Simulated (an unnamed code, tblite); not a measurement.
**[V(H2S)Cl5]2- (Cl5H2SV (-2)): which spin state is lowest**

Aim: set other spin states of [V(H2S)Cl5]2- (Cl5H2SV (-2)) against its triplet, on many levels of theory.

Computed with the unnamed code, Gaussian basis. Level: as each input shows.

The runs, in order: singlet, relaxed (GFN1-xTB, GFN2-xTB, PBE0-D4/def2-TZVPD, PBE-D4/def2-TZVPD, r2SCAN-D4/def2-TZVPD, ωB97M-V/def2-TZVPD, ωB97X-V/def2-TZVPD, HF/def2-TZVPD, BLYP-D4/def2-TZVPD, CAM-B3LYP-D4/def2-TZVPD, PBE+10HF/def2-SVPD, PBE+15HF/def2-SVPD, PBE+40HF/def2-SVPD, HF/STO-3G, MP2/def2-TZVPD); broken-symmetry singlet, at the geometry of the singlet (PBE0-D4/def2-TZVPD, PBE-D4/def2-TZVPD, r2SCAN-D4/def2-TZVPD); the triplet's energies come from earlier runs.

2 further runs of the same task are left out: 2 that didn't finish.

**1. The structure**

The triplet was relaxed beforehand with PBE-D4/def2-SVPD.

9 atoms, charge -2, spin multiplicity 3.

Atoms are counted from 1 here; the program's logs count them from 0.

Bond lengths: V1–S2 2.784 Å, V1–Cl5 2.333 Å, V1–Cl6 2.374 Å, V1–Cl7 2.424 Å, V1–Cl8 2.372 Å, V1–Cl9 2.588 Å, S2–H3 1.370 Å, S2–H4 1.416 Å. Angles: S2–V1–Cl5 171.3°, S2–V1–Cl6 80.5°, S2–V1–Cl7 80.6°, S2–V1–Cl8 91.9°, S2–V1–Cl9 76.8°, Cl5–V1–Cl6 99.6°, Cl5–V1–Cl7 98.1°, Cl5–V1–Cl8 96.8°, Cl5–V1–Cl9 94.6°, Cl6–V1–Cl7 160.4°, Cl6–V1–Cl8 93.9°, Cl6–V1–Cl9 85.4°, Cl7–V1–Cl8 92.2°, Cl7–V1–Cl9 84.9°, Cl8–V1–Cl9 168.6°, V1–S2–H3 85.2°, V1–S2–H4 68.4°, H3–S2–H4 90.5°.

Formally the metal is d2. No spin-orbit coupling is included. The ion is computed in the gas phase, without counter-ions or solvent.

**2. Relaxing the singlet**

in.yaml

```yaml
crystal:
  periodic: [false, false, false]
  atoms:
    - {symbol: V, position_ang: [0.194195, 0.225876, -0.737448]}
    - {symbol: S, position_ang: [0.146759, 0.163780, 2.045157]}
    - {symbol: H, position_ang: [-1.208594, 0.309208, 1.911078]}
    - {symbol: H, position_ang: [0.073639, -1.137632, 1.492345]}
    - {symbol: Cl, position_ang: [0.171308, -0.069405, -3.051314]}
    - {symbol: Cl, position_ang: [2.504542, -0.119298, -0.315310]}
    - {symbol: Cl, position_ang: [-2.201503, 0.330340, -0.380710]}
    - {symbol: Cl, position_ang: [0.386895, 2.590307, -0.758546]}
    - {symbol: Cl, position_ang: [-0.067250, -2.293175, -0.205242]}
basis:
  gaussian: {orbitals: def2-SVPD}
total_charge: -2
hamiltonian: {xc: pbe, dispersion: d4}
scf: {lower_state_search: "off"}
output: {orbitals: {seedname: orbitals}}
relax: {f_tol: 0.02, max_steps: 100}
```

Run with:

```console
$ dft run in.yaml --threads 4 --pin off --events-out ev --progress --plain --max-ram 8704MiB
```

What it wrote, shortened:

```text
Functional definition: PBE
  name "PBE"
  cite "Perdew, Burke & Ernzerhof, Phys. Rev. Lett. 77, 3865 (1996) doi:10.1103/PhysRevLett.77.3865"
  parent pbe
[...]
2179 factors; their error is unknown
[...]
mean field -99115.38574471 eV, -3642.4232432968 hartree, gradient 9.9e-7 eV, S^2 0.000000; 0 other end points of the search recorded, 0 dependent functions left out
[...]
reference -99115.38579029 eV, -3642.4232449717 hartree; 64, 64 occupied and 148, 148 virtual orbitals, 2179 factors
relax step   1: F+E_penalty+E_count = -99115.90560012 eV  Δ(F+E_penalty+E_count) = +0.000e0 eV  max|allowed force component| = 3.272e-1 eV/Å  Δτ_max = 0.0000 Å  (143 SCF iters, accepted)
[...]
relax step   3: F+E_penalty+E_count = -99115.93277746 eV  Δ(F+E_penalty+E_count) = -9.391e-3 eV  max|allowed force component| = 6.290e-2 eV/Å  Δτ_max = 0.0439 Å  (47 SCF iters, accepted)
[...]
relax step   5: F+E_penalty+E_count = -99115.93766092 eV  Δ(F+E_penalty+E_count) = -2.294e-3 eV  max|allowed force component| = 4.242e-2 eV/Å  Δτ_max = 0.0416 Å  (47 SCF iters, accepted)
[...]
relax step   7: F+E_penalty+E_count = -99115.93910795 eV  Δ(F+E_penalty+E_count) = -1.447e-3 eV  max|allowed force component| = 2.256e-2 eV/Å  Δτ_max = 0.0307 Å  (43 SCF iters, accepted)
[...]
relax step   8: F+E_penalty+E_count = -99115.94014461 eV  Δ(F+E_penalty+E_count) = -1.037e-3 eV  max|allowed force component| = 6.872e-2 eV/Å  Δτ_max = 0.0988 Å  (49 SCF iters, accepted)
[...]
relax step   9: F+E_penalty+E_count = -99115.94053471 eV  Δ(F+E_penalty+E_count) = -3.901e-4 eV  max|allowed force component| = 1.757e-2 eV/Å  Δτ_max = 0.0167 Å  (47 SCF iters, accepted)
Total energy: -99115.94058050 eV, -3642.4436331357 hartree
Atom 0 at     0.171633     0.224293    -0.732599 Å, force     0.012970    -0.013494    -0.007323 eV/Å
Atom 1 at     0.162948     0.128483     2.074897 Å, force     0.008055     0.003388    -0.008500 eV/Å
Atom 2 at    -1.195985     0.239890     2.103764 Å, force    -0.017565     0.000229     0.002139 eV/Å
Atom 3 at     0.069659    -1.120641     1.391378 Å, force    -0.003758    -0.000806    -0.002332 eV/Å
Atom 4 at     0.220016    -0.087494    -3.046058 Å, force     0.000721     0.000437     0.011836 eV/Å
Atom 5 at     2.433326    -0.065369    -0.253052 Å, force    -0.007358    -0.001199    -0.003454 eV/Å
Atom 6 at    -2.149761     0.385076    -0.401794 Å, force     0.009421    -0.000878     0.011723 eV/Å
Atom 7 at     0.383647     2.593070    -0.906324 Å, force    -0.002849     0.008283    -0.001294 eV/Å
Atom 8 at    -0.095492    -2.297309    -0.230202 Å, force     0.000363     0.004041    -0.002795 eV/Å
Dipole moment:    -0.106521    -0.008827     0.645686 e Å
Checks for a lower state left out: stability, starts, cluster_reference, orbital_swaps, neighbouring_geometries, increment
```

Wall time 90 s (4 threads of Intel Xeon Platinum 8375C at 2.90GHz, shared host); peak memory 0.89 GiB.

The steps of the relaxation: (the energy doesn't fall at every step)

```
step  energy from step 1 (eV)  largest force component (eV/Å)
   1                   0.0000                          0.3272
   2                  -0.0178                          0.1134
   3                  -0.0272                          0.0629
   4                  -0.0298                          0.0380
   5                  -0.0321                          0.0424
   6                  -0.0292                          0.2174
   7                  -0.0335                          0.0226
   8                  -0.0345                          0.0687
   9                  -0.0349                          0.0176
```

Distances of close pairs at the start and the end, largest changes first:

```
  bond  before (Å)  after (Å)  change (Å)
V1–Cl7       2.424      2.350      -0.074
V1–Cl6       2.374      2.330      -0.044
 V1–S2       2.784      2.809      +0.025
V1–Cl8       2.372      2.385      +0.012
 S2–H4       1.416      1.427      +0.011
 S2–H3       1.370      1.364      -0.006
V1–Cl9       2.588      2.585      -0.003
V1–Cl5       2.333      2.335      +0.002
```

**3. Singlet, GFN1-xTB**

Tight binding, by tblite at 300 K electronic temperature and without a spin-polarisation term:

```python
tblite.interface.Calculator('GFN1-xTB', numbers, positions, charge=-2, uhf=0).singlepoint()
```

Energy -763.4855 eV, HOMO -2.76 eV, LUMO -2.70 eV.

**4. Singlet, GFN2-xTB**

Tight binding, by tblite at 300 K electronic temperature and without a spin-polarisation term:

```python
tblite.interface.Calculator('GFN2-xTB', numbers, positions, charge=-2, uhf=0).singlepoint()
```

Energy -805.6323 eV, HOMO -2.28 eV, LUMO -2.14 eV.

**5. Singlet, PBE0-D4/def2-TZVPD**

start.molden holds the orbitals of an earlier run on this state, given as this run's starting guess.

in.yaml

```yaml
crystal:
  periodic: [false, false, false]
  atoms:
    - {symbol: V, position_ang: [0.171633, 0.224293, -0.732599]}
    - {symbol: S, position_ang: [0.162948, 0.128483, 2.074897]}
    - {symbol: H, position_ang: [-1.195985, 0.239890, 2.103764]}
    - {symbol: H, position_ang: [0.069659, -1.120641, 1.391378]}
    - {symbol: Cl, position_ang: [0.220016, -0.087494, -3.046058]}
    - {symbol: Cl, position_ang: [2.433326, -0.065369, -0.253052]}
    - {symbol: Cl, position_ang: [-2.149761, 0.385076, -0.401794]}
    - {symbol: Cl, position_ang: [0.383647, 2.593070, -0.906324]}
    - {symbol: Cl, position_ang: [-0.095492, -2.297309, -0.230202]}
basis:
  gaussian: {orbitals: def2-TZVPD, initial_orbitals: start.molden}
total_charge: -2
hamiltonian: {xc: pbe0, dispersion: d4}
scf: {omitted_lower_state_checks: [starts]}
output: {orbitals: {seedname: orbitals}}
```

The command is unchanged.

What it wrote, shortened:

```text
Functional definition: PBE0
  name "PBE0"
  cite "Adamo & Barone, J. Chem. Phys. 110, 6158 (1999) doi:10.1063/1.478522"
  cite "Perdew, Burke & Ernzerhof, Phys. Rev. Lett. 77, 3865 (1996) doi:10.1103/PhysRevLett.77.3865"
  parent pbe
[...]
2464 factors; their error is unknown
[...]
mean field -99148.77707685 eV, -3643.6503521194 hartree, gradient 6.8e-6 eV, S^2 0.000000; 0 other end points of the search recorded, 0 dependent functions left out
reference -99148.77712451 eV, -3643.6503538707 hartree; 64, 64 occupied and 278, 278 virtual orbitals, 2464 factors
Total energy: -99149.23752236 eV, -3643.6672731798 hartree
Checks for a lower state left out: starts
```

Wall time 46 s (4 threads of Intel Xeon Platinum 8375C at 2.90GHz, shared host); peak memory 3 GiB.

From the report: HOMO 1.98 eV, LUMO 4.81 eV. Doubts: highest occupied level lies above zero.

**6. Singlet, PBE-D4/def2-TZVPD**

in.yaml: that of step 5 with these lines changed.

```diff
@@ -15,3 +15,3 @@
 total_charge: -2
-hamiltonian: {xc: pbe0, dispersion: d4}
+hamiltonian: {xc: pbe, dispersion: d4}
 scf: {omitted_lower_state_checks: [starts]}
```

Launched as before.

What it wrote:

```text
Functional definition: PBE
  name "PBE"
  cite "Perdew, Burke & Ernzerhof, Phys. Rev. Lett. 77, 3865 (1996) doi:10.1103/PhysRevLett.77.3865"
  parent pbe
  parameter kappa = 0.804
  parameter beta = 0.06672455060314922
  exchange = pbe_x(kappa = kappa, mu = beta*pi^2/3)
  correlation = pbe_c(beta = beta)
these checks for a lower state are left out or cut short: starts
2248 factors; their error is unknown
mean field evaluation 1: about -99142.5647 eV, gradient 2.1e1 eV
mean field evaluation 2: about -99142.9369 eV, gradient 7.7e-1 eV
mean field evaluation 4: about -99142.9215 eV, gradient 3.1e-1 eV
mean field evaluation 8: about -99142.9217 eV, gradient 3.2e-4 eV
mean field evaluation 16: about -99142.9217 eV, gradient 1.0e-3 eV
mean field -99142.92169583 eV, -3643.4351708359 hartree, gradient 8.5e-6 eV, S^2 0.000000; 0 other end points of the search recorded, 0 dependent functions left out
reference -99142.92175039 eV, -3643.4351728409 hartree; 64, 64 occupied and 278, 278 virtual orbitals, 2248 factors
Total energy: -99143.44381562 eV, -3643.4543583842 hartree
Checks for a lower state left out: starts
```

Run time: 18 s. Hardware: 4 threads of Intel Xeon Platinum 8375C at 2.90GHz, shared host; peak memory 2 GiB.

Report: HOMO 4.31 eV, LUMO 3.60 eV. Doubts: highest occupied level lies above zero, an empty level lies below a filled one.

**7. Singlet, r2SCAN-D4/def2-TZVPD**

in.yaml: that of step 6 with these lines changed.

```diff
@@ -15,3 +15,3 @@
 total_charge: -2
-hamiltonian: {xc: pbe, dispersion: d4}
+hamiltonian: {xc: r2scan, dispersion: d4}
 scf: {omitted_lower_state_checks: [starts]}
```

The command is unchanged.

What it wrote, shortened:

```text
Functional definition: r2SCAN
  name "r2SCAN"
  cite "Furness, Kaplan, Ning, Perdew & Sun, J. Phys. Chem. Lett. 11, 8208 (2020) doi:10.1021/acs.jpclett.0c02405"
  cite "Furness, Kaplan, Ning, Perdew & Sun, J. Phys. Chem. Lett. 11, 9248 (2020) doi:10.1021/acs.jpclett.0c03077"
  parent r2scan
[...]
2248 factors; their error is unknown
[...]
mean field -99173.72548622 eV, -3644.5671892532 hartree, gradient 6.6e-6 eV, S^2 0.000000; 0 other end points of the search recorded, 0 dependent functions left out
reference -99173.72550859 eV, -3644.5671900752 hartree; 64, 64 occupied and 278, 278 virtual orbitals, 2248 factors
Total energy: -99173.85652918 eV, -3644.5720049931 hartree
Checks for a lower state left out: starts
```

Wall time 30 s (4 threads of Intel Xeon Platinum 8375C at 2.90GHz, shared host); peak memory 2 GiB.

HOMO 3.95 eV, LUMO 3.72 eV. Doubts: highest occupied level lies above zero, an empty level lies below a filled one.

**8. Singlet, ωB97M-V/def2-TZVPD**

in.yaml: that of step 7 with these lines changed.

```diff
@@ -15,3 +15,3 @@
 total_charge: -2
-hamiltonian: {xc: r2scan, dispersion: d4}
+hamiltonian: {xc: {name: wB97M-V}}
 scf: {omitted_lower_state_checks: [starts]}
```

The command is unchanged.

What it wrote, shortened:

```text
Functional definition: wB97M-V
  name "wB97M-V"
  cite "Mardirossian & Head-Gordon, J. Chem. Phys. 144, 214110 (2016) doi:10.1063/1.4952647"
  cite "Becke, J. Chem. Phys. 107, 8554 (1997) doi:10.1063/1.475007"
  cite "Vydrov & Van Voorhis, J. Chem. Phys. 133, 244103 (2010) doi:10.1063/1.3521275"
  # Of w^i u^j: cxij and so on, Table III.
[...]
  gx(w, u) = 1 - cx + cx01*u + cx10*w
  gss(w, u) = css00 + css04*u^4 + css10*w + css20*w^2 + css43*w^4*u^3
  gos(w, u) = cos00 + cos10*w + (cos20 + cos21*u)*w^2 + (cos60 + cos61*u)*w^6
[...]
      + integral(e_c_pw_mod_opposite_spin*gos(b97_w_opposite, b97_u_opposite)) + vv10(b, c)
[...]
2268 factors; their error is unknown
484 factors; integrals over basis functions are off by at most 4.0e-5 eV
[...]
mean field -99173.79278630 eV, -3644.5696624855 hartree, gradient 1.1e-5 eV, S^2 0.000000; 0 other end points of the search recorded, 0 dependent functions left out
reference -99173.79286131 eV, -3644.5696652421 hartree; 64, 64 occupied and 278, 278 virtual orbitals, 2268 factors
Total energy: -99173.79286131 eV, -3644.5696652421 hartree
Checks for a lower state left out: starts
```

Wall time 1.8 min (4 threads of Intel Xeon Platinum 8375C at 2.90GHz, shared host); peak memory 3.4 GiB.

From the report: HOMO -0.97 eV, LUMO 5.39 eV.

**9. Singlet, ωB97X-V/def2-TZVPD**

in.yaml: that of step 8 with these lines changed.

```diff
@@ -15,3 +15,3 @@
 total_charge: -2
-hamiltonian: {xc: {name: wB97M-V}}
+hamiltonian: {xc: {name: wB97X-V}}
 scf: {omitted_lower_state_checks: [starts]}
```

Launched as before.

What it wrote, shortened:

```text
Functional definition: wB97X-V
  name "wB97X-V"
  cite "Mardirossian & Head-Gordon, Phys. Chem. Chem. Phys. 16, 9904 (2014) doi:10.1039/C3CP54374A"
  cite "Becke, J. Chem. Phys. 107, 8554 (1997) doi:10.1063/1.475007"
  cite "Vydrov & Van Voorhis, J. Chem. Phys. 133, 244103 (2010) doi:10.1063/1.3521275"
[...]
      + integral(e_c_pw_opposite_spin*poly(b97_u_opposite, cos0, cos1)) + vv10(b, c)
[...]
2335 factors; their error is unknown
484 factors; integrals over basis functions are off by at most 4.0e-5 eV
[...]
mean field -99164.52376923 eV, -3644.2290323909 hartree, gradient 7.6e-6 eV, S^2 0.000000; 0 other end points of the search recorded, 0 dependent functions left out
reference -99164.52376597 eV, -3644.2290322710 hartree; 64, 64 occupied and 278, 278 virtual orbitals, 2335 factors
Total energy: -99164.52376597 eV, -3644.2290322710 hartree
Checks for a lower state left out: starts
```

It took 81 s on 4 threads of Intel Xeon Platinum 8375C at 2.90GHz, shared host; peak memory 3.5 GiB.

Report: HOMO -0.94 eV, LUMO 5.99 eV.

**10. Singlet, HF/def2-TZVPD**

in.yaml: that of step 9 with these lines changed.

```diff
@@ -15,3 +15,3 @@
 total_charge: -2
-hamiltonian: {xc: {name: wB97X-V}}
+hamiltonian: {xc: hf}
 scf: {omitted_lower_state_checks: [starts]}
```

Same command.

What it wrote:

```text
Functional definition: HF
  name "HF"
  cite "Fock, Z. Phys. 61, 126 (1930) doi:10.1007/BF01340294"
  parent pbe
  exchange = exact_x
  correlation = 0
these checks for a lower state are left out or cut short: starts
2824 factors; their error is unknown
mean field evaluation 1: about -99028.8532 eV, gradient 5.9e1 eV
mean field evaluation 2: about -99031.2648 eV, gradient 4.1e0 eV
mean field evaluation 4: about -99031.3880 eV, gradient 5.4e-3 eV
mean field evaluation 8: about -99032.6293 eV, gradient 2.3e-5 eV
mean field evaluation 16: about -99032.6293 eV, gradient 1.8e-5 eV
mean field -99032.62931655 eV, -3639.3820006560 hartree, gradient 1.8e-5 eV, S^2 0.000000; 0 other end points of the search recorded, 0 dependent functions left out
reference -99032.62931655 eV, -3639.3820006560 hartree; 64, 64 occupied and 278, 278 virtual orbitals, 2824 factors
Total energy: -99032.62931655 eV, -3639.3820006560 hartree
Checks for a lower state left out: starts
```

Run time: 36 s. Hardware: 4 threads of Intel Xeon Platinum 8375C at 2.90GHz, shared host; peak memory 3 GiB.

From the report: HOMO -3.08 eV, LUMO 5.93 eV.

**11. Singlet, BLYP-D4/def2-TZVPD**

in.yaml: that of step 10 with these lines changed.

```diff
@@ -15,3 +15,3 @@
 total_charge: -2
-hamiltonian: {xc: hf}
+hamiltonian: {xc: {name: BLYP}, dispersion: d4}
 scf: {omitted_lower_state_checks: [starts]}
```

Same command.

What it wrote, shortened:

```text
Functional definition: BLYP
  name "BLYP"
  cite "Becke, Phys. Rev. A 38, 3098 (1988) doi:10.1103/PhysRevA.38.3098"
  cite "Lee, Yang & Parr, Phys. Rev. B 37, 785 (1988) doi:10.1103/PhysRevB.37.785"
[...]
2248 factors; their error is unknown
[...]
mean field -99179.61555307 eV, -3644.7836452172 hartree, gradient 2.6e-6 eV, S^2 0.000000; 0 other end points of the search recorded, 0 dependent functions left out
reference -99179.61590655 eV, -3644.7836582077 hartree; 64, 64 occupied and 278, 278 virtual orbitals, 2248 factors
Total energy: -99180.69889126 eV, -3644.8234571616 hartree
Checks for a lower state left out: starts
```

It took 18 s on 4 threads of Intel Xeon Platinum 8375C at 2.90GHz, shared host; peak memory 2 GiB.

From the report: HOMO 4.32 eV, LUMO 3.72 eV. Doubts: highest occupied level lies above zero, an empty level lies below a filled one.

**12. Singlet, CAM-B3LYP-D4/def2-TZVPD**

in.yaml: that of step 11 with these lines changed.

```diff
@@ -15,3 +15,3 @@
 total_charge: -2
-hamiltonian: {xc: {name: BLYP}, dispersion: d4}
+hamiltonian: {xc: {name: CAM-B3LYP}, dispersion: d4}
 scf: {omitted_lower_state_checks: [starts]}
```

Same command.

What it wrote, shortened:

```text
Functional definition: CAM-B3LYP
  name "CAM-B3LYP"
  cite "Yanai, Tew & Handy, Chem. Phys. Lett. 393, 51 (2004) doi:10.1016/j.cplett.2004.06.011"
  cite "Iikura, Tsuneda, Yanai & Hirao, J. Chem. Phys. 115, 3540 (2001) doi:10.1063/1.1383587"
  cite "Becke, Phys. Rev. A 38, 3098 (1988) doi:10.1103/PhysRevA.38.3098"
  cite "Lee, Yang & Parr, Phys. Rev. B 37, 785 (1988) doi:10.1103/PhysRevB.37.785"
  cite "Vosko, Wilk & Nusair, Can. J. Phys. 58, 1200 (1980) doi:10.1139/p80-159"
[...]
  # Exact exchange under (alpha + beta erf(omega r))/r, Becke's under what is left of 1/r.
[...]
2370 factors; their error is unknown
596 factors; integrals over basis functions are off by at most 3.8e-5 eV
[...]
mean field -99182.26165442 eV, -3644.8808876483 hartree, gradient 6.9e-6 eV, S^2 0.000000; 0 other end points of the search recorded, 0 dependent functions left out
reference -99182.26179709 eV, -3644.8808928913 hartree; 64, 64 occupied and 278, 278 virtual orbitals, 2370 factors
Total energy: -99182.74857448 eV, -3644.8987816305 hartree
Checks for a lower state left out: starts
```

It took 48 s on 4 threads of Intel Xeon Platinum 8375C at 2.90GHz, shared host; peak memory 3.3 GiB.

Report: HOMO 0.20 eV, LUMO 5.45 eV. Doubts: highest occupied level lies above zero.

**13. Singlet, PBE+10HF/def2-SVPD**

in.yaml: that of step 12 with these lines changed.

```diff
@@ -13,5 +13,5 @@
 basis:
-  gaussian: {orbitals: def2-TZVPD, initial_orbitals: start.molden}
+  gaussian: {orbitals: def2-SVPD, initial_orbitals: start.molden}
 total_charge: -2
-hamiltonian: {xc: {name: CAM-B3LYP}, dispersion: d4}
+hamiltonian: {xc: {text: "exchange = 0.90*pbe_x + 0.10*exact_x\ncorrelation = pbe_c"}}
 scf: {omitted_lower_state_checks: [starts]}
```

Same command.

What it wrote:

```text
Functional definition: unnamed
  exchange = 0.90*pbe_x + 0.10*exact_x
  correlation = pbe_c
these checks for a lower state are left out or cut short: starts
1999 factors; integrals over basis functions are off by at most 1.1e-3 eV
mean field evaluation 1: about -99117.5093 eV, gradient 1.0e1 eV
mean field evaluation 2: about -99117.7606 eV, gradient 5.0e-1 eV
mean field evaluation 4: about -99117.7957 eV, gradient 3.7e-3 eV
mean field evaluation 8: about -99117.7957 eV, gradient 1.9e-5 eV
mean field -99117.79574080 eV, -3642.5118090196 hartree, gradient 6.0e-6 eV, S^2 0.000000; 0 other end points of the search recorded, 0 dependent functions left out
reference -99117.79578254 eV, -3642.5118105533 hartree; 64, 64 occupied and 148, 148 virtual orbitals, 1999 factors
Total energy: -99117.79578254 eV, -3642.5118105533 hartree
Checks for a lower state left out: starts
```

It took 10 s on 4 threads of Intel Xeon Platinum 8375C at 2.90GHz, shared host; peak memory 0.85 GiB.

HOMO 3.30 eV, LUMO 3.94 eV. Doubts: highest occupied level lies above zero.

**14. Singlet, PBE+15HF/def2-SVPD**

in.yaml: that of step 13 with these lines changed.

```diff
@@ -15,3 +15,3 @@
 total_charge: -2
-hamiltonian: {xc: {text: "exchange = 0.90*pbe_x + 0.10*exact_x\ncorrelation = pbe_c"}}
+hamiltonian: {xc: {text: "exchange = 0.85*pbe_x + 0.15*exact_x\ncorrelation = pbe_c"}}
 scf: {omitted_lower_state_checks: [starts]}
```

The command is unchanged.

What it wrote:

```text
Functional definition: unnamed
  exchange = 0.85*pbe_x + 0.15*exact_x
  correlation = pbe_c
these checks for a lower state are left out or cut short: starts
1999 factors; integrals over basis functions are off by at most 1.1e-3 eV
mean field evaluation 1: about -99118.7779 eV, gradient 9.3e0 eV
mean field evaluation 2: about -99118.9740 eV, gradient 2.8e-1 eV
mean field evaluation 4: about -99119.0250 eV, gradient 1.1e-3 eV
mean field evaluation 8: about -99119.0250 eV, gradient 7.6e-5 eV
mean field -99119.02499995 eV, -3642.5569834598 hartree, gradient 9.1e-6 eV, S^2 0.000000; 0 other end points of the search recorded, 0 dependent functions left out
reference -99119.02503962 eV, -3642.5569849177 hartree; 64, 64 occupied and 148, 148 virtual orbitals, 1999 factors
Total energy: -99119.02503962 eV, -3642.5569849177 hartree
Checks for a lower state left out: starts
```

It took 11 s on 4 threads of Intel Xeon Platinum 8375C at 2.90GHz, shared host; peak memory 0.94 GiB.

Report: HOMO 2.81 eV, LUMO 4.16 eV. Doubts: highest occupied level lies above zero.

(Part 1 of 2 ends here.)
